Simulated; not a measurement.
The system is ZrB.

```
Zr B
1.0
     0.00000    2.32500    2.32500
     2.32500    0.00000    2.32500
     2.32500    2.32500    0.00000
Zr B
1 1
Direct
  0.00000 0.00000 0.00000
  0.50000 0.50000 0.50000
```

Base run:

- Program: an electronic-structure code
- Functional: PBEsol
- Potentials or basis: built-in PAW
- Cutoff: 420 eV (not typed: the program's choice for these potentials)
- k mesh: 10 × 10 × 10
- Occupations: fermi-dirac, width 0.05 eV
- Spin: no spin polarisation
- Hubbard terms: Zr d U = 5 eV

Its results: band gap on the k mesh none (metal or under the smearing width); pressure 38.3 GPa.

Problem. After a change of settings the same cell gave: band gap on the k mesh none (metal or under the smearing width); pressure 36.2 GPa. Which change was it?
A. hubbard terms from Zr d U = 5 eV to none; hubbard projectors from ortho-atomic (the default) to none
B. hubbard terms from Zr d U = 5 eV to Zr d U = 2 eV
C. hubbard terms from Zr d U = 5 eV to Zr d U = 4 eV
D. spin from no spin polarisation to spin-orbit coupling, no magnetisation; hubbard terms from Zr d U = 5 eV to none; hubbard projectors from ortho-atomic (the default) to none; potential files from those of the base run to others of the same set

Solution. C.

Caveats: the pressure on the cell as given is tens of GPa; U without spin polarisation on a metal has little footing; the PAW data sets come from PBE, with cores solved anew for the run's functional, which leaves a small shift of forces and pressure; the U is typed as a test and isn't derived for this compound.

Wall times with 2 atoms in the input: PBEsol band structure, 1.7 s; PBEsol+U band structure (7 runs), 1.9 to 2.4 s each; PBEsol band structure with spin-orbit coupling, 7.2 s. They ran on 2 threads of AMD EPYC 7R43 (Zen 3). The times give a sense of scale, and aren't a controlled comparison. The hosts were shared, so the times are rough. The program was a development build.
